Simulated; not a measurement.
**Au in [Xe] 4f14 5d10 6s1: an all-electron calculation**

Aim: the levels, the sizes of the orbitals and the parts of the energy of neutral gold.

Program: a radial shooting solver on a logarithmic mesh, Libxc functionals. Level of theory: scalar-relativistic Kohn-Sham, SCAN, spin-polarised, spherical densities, finite nucleus; open shells are filled with parallel spins first. These are calculated values, not measurements, unless marked.

## (1) The system

| Property | Result |
| --- | --- |
| element | gold (Z = 79) |
| charge | 0 |
| electrons | 79 |
| configuration | [Xe] 4f14 5d10 6s1 |
| nuclear rms radius | 5.4371 fm |

Outer shells as boxes (Hund's rule):

Au
```
[Xe] core
4f [↑↓][↑↓][↑↓][↑↓][↑↓][↑↓][↑↓]
5d [↑↓][↑↓][↑↓][↑↓][↑↓]
6s [↑ ]
```

## (2) The run

The run's settings:

```text
Z 79
configuration [Xe] 4f14 5d10 6s1
relativity scalar-relativistic
functional scan,scan
spin polarised
nucleus finite rms 5.4371 fm
c 137.035999084
```

Started as:

```console
$ python run_ks.py task.json out
```

This one command runs every case of the session in turn.

What does the calculation give?

The runs gave:

```
                        quantity                   value
                    total energy     -19010.5121 hartree
exchange-correlation share of it                  1.91 %
                            −T/E                  1.1183
          highest occupied level        6s up, -6.567 eV
    most extended occupied level  6s up, <r> = 2.82 bohr
 radius at density 0.001 e/bohr³               4.25 bohr
    maxima of the radial density                       4
         ionisation energy, NIST         9.226 (exp.) eV
```

6 principal shells are occupied and 4 maxima appear in the radial density; where shells overlap, one shows as a shoulder or not at all. Relativity lifts −T/E to 1.118. The top level binds by 6.567 eV, 71 % of the NIST ionisation energy of 9.226 eV; the potential of a semilocal functional falls off too fast, so its top eigenvalue is too shallow. 

**Sources of the measured values.**

NIST reports: ionisation energy of Au 9.22555 eV.

The run behind this took 0.36 s of wall time on one thread (processor not recorded).
